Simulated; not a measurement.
# CdTe: F on a Te site

Aim: put F on a Te site into a supercell of CdTe (P3_121 host), relax it, and see where its spin, its levels and any extra charge sit.

Method: DFT PBE, scalar-relativistic, plane waves, PAW.

2 further runs of the same task are left out: 2 that didn't finish.

### 1 The system as given

Symmetry: P3_121, No. 152, trigonal system. Conventional cell: a = 4.624 Å, b = 4.624 Å, c = 10.500 Å, α = 90.00°, β = 90.00°, γ = 120.00°. Cd (site symmetry 2) has 4 Te at 2.89 to 2.91 Å in its first shell of neighbours. Te (site symmetry 2) is surrounded by 4 Cd at 2.89 to 2.91 Å.

As a file:

```cif
data_structure
_symmetry_space_group_name_H-M 'P3_121'
_symmetry_Int_Tables_number 152
_cell_length_a 4.6240
_cell_length_b 4.6240
_cell_length_c 10.5001
_cell_angle_alpha 90.000
_cell_angle_beta 90.000
_cell_angle_gamma 120.000
_cell_volume 194.43
loop_
_atom_site_label
_atom_site_type_symbol
_atom_site_symmetry_multiplicity
_atom_site_Wyckoff_symbol
_atom_site_fract_x
_atom_site_fract_y
_atom_site_fract_z
_atom_site_occupancy
Cd1 Cd 3 a 0.50612 0.50612 0.00000 1
Te1 Te 3 b 0.50264 0.50264 0.50000 1
```

The runs take a perfect supercell of 54 atoms; the defect goes to fractional position (0.168, 0.000, 0.833).

### 2 The perfect supercell

The input, input.yaml:

```yaml
crystal:
  lattice:
    - [13.872079, 0.0, 0.0]
    - [-6.936039, 12.013573, 0.0]
    - [0.0, 0.0, 10.500072]
  atoms:
    - { symbol: Cd, position: [0.168706, 0.0, 0.333333] }
    - { symbol: Cd, position: [0.168706, 0.333333, 0.333333] }
    - { symbol: Cd, position: [0.168706, 0.666667, 0.333333] }
    - { symbol: Cd, position: [0.502039, 0.0, 0.333333] }
    - { symbol: Cd, position: [0.502039, 0.333333, 0.333333] }
    - { symbol: Cd, position: [0.502039, 0.666667, 0.333333] }
    - { symbol: Cd, position: [0.835372, 0.0, 0.333333] }
    - { symbol: Cd, position: [0.835372, 0.333333, 0.333333] }
    - { symbol: Cd, position: [0.835372, 0.666667, 0.333333] }
    - { symbol: Cd, position: [0.0, 0.168706, 0.666667] }
    - { symbol: Cd, position: [0.0, 0.502039, 0.666667] }
    - { symbol: Cd, position: [0.0, 0.835372, 0.666667] }
    - { symbol: Cd, position: [0.333333, 0.168706, 0.666667] }
    - { symbol: Cd, position: [0.333333, 0.502039, 0.666667] }
    - { symbol: Cd, position: [0.333333, 0.835372, 0.666667] }
    - { symbol: Cd, position: [0.666667, 0.168706, 0.666667] }
    - { symbol: Cd, position: [0.666667, 0.502039, 0.666667] }
    - { symbol: Cd, position: [0.666667, 0.835372, 0.666667] }
    - { symbol: Cd, position: [0.164628, 0.164628, 0.0] }
    - { symbol: Cd, position: [0.164628, 0.497961, 0.0] }
    - { symbol: Cd, position: [0.164628, 0.831294, 0.0] }
    - { symbol: Cd, position: [0.497961, 0.164628, 0.0] }
    - { symbol: Cd, position: [0.497961, 0.497961, 0.0] }
    - { symbol: Cd, position: [0.497961, 0.831294, 0.0] }
    - { symbol: Cd, position: [0.831294, 0.164628, 0.0] }
    - { symbol: Cd, position: [0.831294, 0.497961, 0.0] }
    - { symbol: Cd, position: [0.831294, 0.831294, 0.0] }
    - { symbol: Te, position: [0.167548, 0.0, 0.833333] }
    - { symbol: Te, position: [0.167548, 0.333333, 0.833333] }
    - { symbol: Te, position: [0.167548, 0.666667, 0.833333] }
    - { symbol: Te, position: [0.500881, 0.0, 0.833333] }
    - { symbol: Te, position: [0.500881, 0.333333, 0.833333] }
    - { symbol: Te, position: [0.500881, 0.666667, 0.833333] }
    - { symbol: Te, position: [0.834214, 0.0, 0.833333] }
    - { symbol: Te, position: [0.834214, 0.333333, 0.833333] }
    - { symbol: Te, position: [0.834214, 0.666667, 0.833333] }
    - { symbol: Te, position: [0.0, 0.167548, 0.166667] }
    - { symbol: Te, position: [0.0, 0.500881, 0.166667] }
    - { symbol: Te, position: [0.0, 0.834214, 0.166667] }
    - { symbol: Te, position: [0.333333, 0.167548, 0.166667] }
    - { symbol: Te, position: [0.333333, 0.500881, 0.166667] }
    - { symbol: Te, position: [0.333333, 0.834214, 0.166667] }
    - { symbol: Te, position: [0.666667, 0.167548, 0.166667] }
    - { symbol: Te, position: [0.666667, 0.500881, 0.166667] }
    - { symbol: Te, position: [0.666667, 0.834214, 0.166667] }
    - { symbol: Te, position: [0.165786, 0.165786, 0.5] }
    - { symbol: Te, position: [0.165786, 0.499119, 0.5] }
    - { symbol: Te, position: [0.165786, 0.832452, 0.5] }
    - { symbol: Te, position: [0.499119, 0.165786, 0.5] }
    - { symbol: Te, position: [0.499119, 0.499119, 0.5] }
    - { symbol: Te, position: [0.499119, 0.832452, 0.5] }
    - { symbol: Te, position: [0.832452, 0.165786, 0.5] }
    - { symbol: Te, position: [0.832452, 0.499119, 0.5] }
    - { symbol: Te, position: [0.832452, 0.832452, 0.5] }
basis:
  ecutwfc: 420
  fft_grid_basis: typed
kpoints:
  mp_grid: { grid: [3, 3, 1] }
hamiltonian:
  xc: pbe
  pseudopotentials: { kind: paw }
scf:
  occupations: { method: gaussian, width: 0.05 }
output:
  forces: true
  stress: false
  eigenvalues: true
  bader: false
  write_density: true
  volumetric_format: npy
```

Launch:

```
$ dft run input.yaml --threads 8 --pin off --max-ram 16384MiB --backend cpu --events-out ev --progress --plain --runs-dir out
```

Standard output, shortened:

```text
Warning: the atoms were moved onto the symmetric positions of the space group found under crystal.symmetry.tolerance 1.0e-5 (fractional; no operation is sought that the atoms, as they stand in a round, miss by more than twice it, and no atom is moved by as much as it), and the run uses [...]
Warning: RAYON_NUM_THREADS=8 ignored (pool sized by the plan → 8); use --threads N
[...]
Pseudopotentials: kind: paw
Pseudopotential: Cd, paw, valence charge 20, recommended cutoff 420 eV (normal), Cd.paw
Pseudopotential: Te, paw, valence charge 16, recommended cutoff 420 eV (normal), Te.paw
Functional definition: PBE
[...]
Crystal: 54 atoms, lattice volume = 1749.871 Å³
Basis set: ecut = 420 eV, 34145 PW (Γ), exchange–correlation on 192×192×144 points (8 copies of the dense FFT grid, shifted against one another)
[...]
SCF iter   7: F=-411347.693443 eV  HF=-411347.693443 eV  |F-HF|=1.80e-9  |Δ(HF+E_count)|=   8.29e-8  Δρ=5.52e-7  dr2=4.82e-9  ethr=1.03e-11  ⟨swp⟩=11.7  Hψ=7516  notcnv=0
[...]
SCF converged after 7 iterations
Free energy (F): -411347.693443 eV
[...]
E sigma→0 (E₀):  -411347.687717 eV
Entropy (-TS):   -0.011451 eV (-0.212 meV/atom)
Fermi energy:    8.224600 eV
[...]
--- Forces (eV/Å), atoms counted from 1 ---
  atom   1  Cd    -0.00152249     0.00000000     0.00000000
  atom   2  Cd    -0.00152249     0.00000000    -0.00000000
  atom   3  Cd    -0.00152249     0.00000000     0.00000000
  atom   4  Cd    -0.00152249     0.00000000    -0.00000000
  atom   5  Cd    -0.00152249     0.00000000    -0.00000000
  atom   6  Cd    -0.00152249     0.00000000    -0.00000000
  atom   7  Cd    -0.00152249     0.00000000     0.00000000
  atom   8  Cd    -0.00152249     0.00000000    -0.00000000
[...]
--- Band table (eV) ---
[...]
```

Run time: 2 min. Hardware: 8 threads of Arm Neoverse N1, shared host; peak memory 9.7 GiB.

(Continued in part 2 of 3.)
